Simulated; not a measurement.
# C4H7Al: inputs that go wrong

Aim: try 3 inputs for C4H7Al as typed, read how each ends, and find what has to change.

Method: the settings change from run to run; program: unnamed code, Gaussian basis.

## Step 1: The relaxed structure

The structure was relaxed beforehand with PBE0-D4 in a triple-zeta def2 set.

SMILES `C#[C][Al]([CH3])[CH3]`, 12 atoms, charge 0, spin multiplicity 1.

Atoms are counted from 1 here; the program's logs count them from 0.

Bond lengths: C1–C2 1.211 Å, C1–H6 1.067 Å, C2–Al3 1.919 Å, Al3–C4 1.947 Å, Al3–C5 1.947 Å, C4–H7 1.095 Å, C4–H8 1.096 Å, C4–H9 1.092 Å, C5–H10 1.095 Å, C5–H11 1.095 Å, C5–H12 1.093 Å. Angles: C2–C1–H6 180.0°, C1–C2–Al3 179.8°, C2–Al3–C4 118.9°, C2–Al3–C5 117.4°, C4–Al3–C5 123.7°, Al3–C4–H7 110.9°, Al3–C4–H8 110.8°, Al3–C4–H9 112.8°, H7–C4–H8 106.2°, H7–C4–H9 108.0°, H8–C4–H9 107.9°, Al3–C5–H10 110.6°, Al3–C5–H11 110.8°, Al3–C5–H12 113.2°, H10–C5–H11 106.1°, H10–C5–H12 107.8°, H11–C5–H12 108.0°.

## Step 2: Input 1

The input, in.yaml:

```yaml
crystal:
  periodic: [false, false, false]
  atoms:
    - {symbol: C, position_ang: [-0.511330, 2.973181, 0.516983]}
    - {symbol: C, position_ang: [-0.307982, 1.795970, 0.315601]}
    - {symbol: Al, position_ang: [0.008952, -0.070119, 0.001243]}
    - {symbol: C, position_ang: [-0.814840, -1.376176, 1.187557]}
    - {symbol: C, position_ang: [1.151390, -0.544346, -1.502384]}
    - {symbol: H, position_ang: [-0.690297, 4.009745, 0.693942]}
    - {symbol: H, position_ang: [-0.055502, -2.009492, 1.658967]}
    - {symbol: H, position_ang: [-1.470499, -2.051834, 0.627423]}
    - {symbol: H, position_ang: [-1.407070, -0.913801, 1.979880]}
    - {symbol: H, position_ang: [2.155804, -0.128248, -1.368920]}
    - {symbol: H, position_ang: [0.766045, -0.116693, -2.433800]}
    - {symbol: H, position_ang: [1.252329, -1.623188, -1.642493]}
basis:
  gaussian: {orbitals: def2-TZVPP}
magnetization: {spin_polarized: true, initial_magnetization: 8}
hamiltonian: {xc: {name: B3LYP5}}
```

On the command line:

```sh
dft run in.yaml --threads 4 --pin off --events-out ev --progress --plain --max-ram 10444MiB
```

Log:

```text
Functional definition: B3LYP5
  name "B3LYP5"
  cite "Stephens, Devlin, Chabalowski & Frisch, J. Phys. Chem. 98, 11623 (1994) doi:10.1021/j100096a001"
  cite "Becke, Phys. Rev. A 38, 3098 (1988) doi:10.1103/PhysRevA.38.3098"
  cite "Lee, Yang & Parr, Phys. Rev. B 37, 785 (1988) doi:10.1103/PhysRevB.37.785"
  cite "Vosko, Wilk & Nusair, Can. J. Phys. 58, 1200 (1980) doi:10.1139/p80-159"
  parameter a0 = 0.2
  parameter ax = 0.72
  parameter ac = 0.81
  exchange = (1 - a0 - ax)*slater_x + ax*b88_x + a0*exact_x
  correlation = (1 - ac)*vwn5_c + ac*lyp_c
1426 factors; their error is unknown
mean field evaluation 1: about -10823.7204 eV, gradient 4.5e1 eV
mean field evaluation 2: about -10820.9657 eV, gradient 4.7e1 eV
mean field evaluation 4: about -10833.3934 eV, gradient 5.1e0 eV
mean field evaluation 8: about -10833.5580 eV, gradient 7.3e-2 eV
mean field evaluation 16: about -10833.5542 eV, gradient 4.0e-4 eV
mean field -10833.55417130 eV, -398.1257725485 hartree, gradient 3.0e-5 eV, S^2 20.018204; 0 other end points of the search recorded, 0 dependent functions left out
reference -10833.55447719 eV, -398.1257837899 hartree; 26, 18 occupied and 238, 246 virtual orbitals, 1426 factors
Total energy: -10833.55447719 eV, -398.1257837899 hartree
```

Run time: 6.5 s. Hardware: 4 threads of Arm Neoverse V1, shared host; peak memory 0.83 GiB.

What is wrong: It ended without an error, which proves nothing about the input. The spin is set far too high for this molecule. It asks for 8 unpaired electrons; the ground state has 0. Its energy belongs to an excited spin state, not the ground state. Cure: set initial_magnetization back to that of the ground state.

## Step 3: Input 2

The input, in.yaml:

```yaml
crystal:
  periodic: [false, false, false]
  atoms:
    - {symbol: C, position_ang: [-0.511330, 2.973181, 0.516983]}
    - {symbol: C, position_ang: [-0.307982, 1.795970, 0.315601]}
    - {symbol: Al, position_ang: [0.008952, -0.070119, 0.001243]}
    - {symbol: C, position_ang: [-0.814840, -1.376176, 1.187557]}
    - {symbol: C, position_ang: [1.151390, -0.544346, -1.502384]}
    - {symbol: H, position_ang: [-0.690297, 4.009745, 0.693942]}
    - {symbol: H, position_ang: [-0.055502, -2.009492, 1.658967]}
    - {symbol: H, position_ang: [-1.470499, -2.051834, 0.627423]}
    - {symbol: H, position_ang: [-1.407070, -0.913801, 1.979880]}
    - {symbol: H, position_ang: [2.155804, -0.128248, -1.368920]}
    - {symbol: H, position_ang: [0.766045, -0.116693, -2.433800]}
    - {symbol: H, position_ang: [1.252329, -1.623188, -1.642493]}
basis:
  gaussian: {orbitals: ANO-RCC-VTZP}
hamiltonian: {xc: {name: HF}}
correlation: {active_space: {window: {electrons: 6, orbitals: 2}}}
output: {forces: true}
```

Same command.

Log:

```text
Functional definition: HF
  name "HF"
  cite "Fock, Z. Phys. 61, 126 (1930) doi:10.1007/BF01340294"
  parent pbe
  exchange = exact_x
  correlation = 0
1478 factors; integrals over basis functions are off by at most 1.1e-3 eV
mean field evaluation 1: about -10825.6845 eV, gradient 4.2e1 eV
mean field evaluation 2: about -10825.7893 eV, gradient 4.2e1 eV
mean field evaluation 4: about -10830.1806 eV, gradient 3.2e0 eV
mean field evaluation 8: about -10830.2285 eV, gradient 2.9e-1 eV
mean field -10830.22901889 eV, -398.0035754512 hartree, gradient 1.7e-6 eV, S^2 0.000000; 0 other end points of the search recorded, 0 dependent functions left out
reference -10830.22901889 eV, -398.0035754512 hartree; 22, 22 occupied and 230, 230 virtual orbitals, 1478 factors
Error: 6 electrons in 2 orbitals form no window around the highest filled level of the reference
```

It took 8 s on 4 threads of Arm Neoverse V1, shared host; peak memory 0.8 GiB.

**Diagnosis.** The run stopped with an error. The active space doesn't fit the electrons. To mend it, choose a window whose electrons and orbitals fit the reference.

## Step 4: Input 3

The input, in.yaml:

```yaml
crystal:
  periodic: [false, false, false]
  atoms:
    - {symbol: C, position_ang: [-0.511330, 2.973181, 0.516983]}
    - {symbol: C, position_ang: [-0.307982, 1.795970, 0.315601]}
    - {symbol: Al, position_ang: [0.008952, -0.070119, 0.001243]}
    - {symbol: C, position_ang: [-0.814840, -1.376176, 1.187557]}
    - {symbol: C, position_ang: [1.151390, -0.544346, -1.502384]}
    - {symbol: H, position_ang: [-0.055502, -1.959492, 1.958967]}
    - {symbol: H, position_ang: [-0.055502, -2.009492, 1.658967]}
    - {symbol: H, position_ang: [-1.470499, -2.051834, 0.627423]}
    - {symbol: H, position_ang: [-1.407070, -0.913801, 1.979880]}
    - {symbol: H, position_ang: [2.155804, -0.128248, -1.368920]}
    - {symbol: H, position_ang: [0.766045, -0.116693, -2.433800]}
    - {symbol: H, position_ang: [1.252329, -1.623188, -1.642493]}
basis:
  gaussian: {orbitals: def2-TZVPP}
hamiltonian: {xc: {name: RPBE}}
```

The command is unchanged.

Log:

```text
Functional definition: RPBE
  name "RPBE"
  cite "Hammer, Hansen & Nørskov, Phys. Rev. B 59, 7413 (1999) doi:10.1103/PhysRevB.59.7413"
  cite "Perdew, Burke & Ernzerhof, Phys. Rev. Lett. 77, 3865 (1996) doi:10.1103/PhysRevLett.77.3865"
  parameter kappa = 0.804
  parameter beta = 0.06672455060314922
  exchange = rpbe_x(kappa = kappa, mu = beta*pi^2/3)
  correlation = pbe_c(beta = beta)
1402 factors; their error is unknown
mean field evaluation 1: about -10814.5156 eV, gradient 9.5e1 eV
mean field evaluation 2: about -10586.2196 eV, gradient 2.0e2 eV
mean field evaluation 4: about -10837.1870 eV, gradient 2.3e1 eV
mean field evaluation 8: about -10837.1870 eV, gradient 2.3e1 eV
mean field evaluation 16: about -10838.6884 eV, gradient 1.4e-5 eV
mean field evaluation 32: about -10837.3745 eV, gradient 6.1e0 eV
mean field -10838.68835081 eV, -398.3144501653 hartree, gradient 1.5e-5 eV, S^2 0.000000; 3 other end points of the search recorded, 0 dependent functions left out
reference -10838.68840036 eV, -398.3144519864 hartree; 22, 22 occupied and 242, 242 virtual orbitals, 1402 factors
Total energy: -10838.68840036 eV, -398.3144519864 hartree
```

Wall time 4.3 s (4 threads of Arm Neoverse V1, shared host); peak memory 0.46 GiB.

**Diagnosis.** It ended without an error, which proves nothing about the input. One atom was put on top of another. The shortest distance is 0.30 Å (H6–H7), against 1.07 Å in the relaxed molecule. Its energy is no property of the relaxed molecule. Cure: restore the atom's position.

## Step 5: Summary

```csv
input,level,ended,cause,time
1,B3LYP5/def2-TZVPP,converged,the spin is set far too high for this molecule,6.5 s
2,HF/ANO-RCC-VTZP,stopped by an error,the active space doesn't fit the electrons,8 s
3,RPBE/def2-TZVPP,converged,one atom was put on top of another,4.3 s
```

In words: 2 converged, 1 stopped by an error. The dangerous case is the input that converges on a wrong geometry, charge, spin, basis or grid: often only a look at the input shows it.
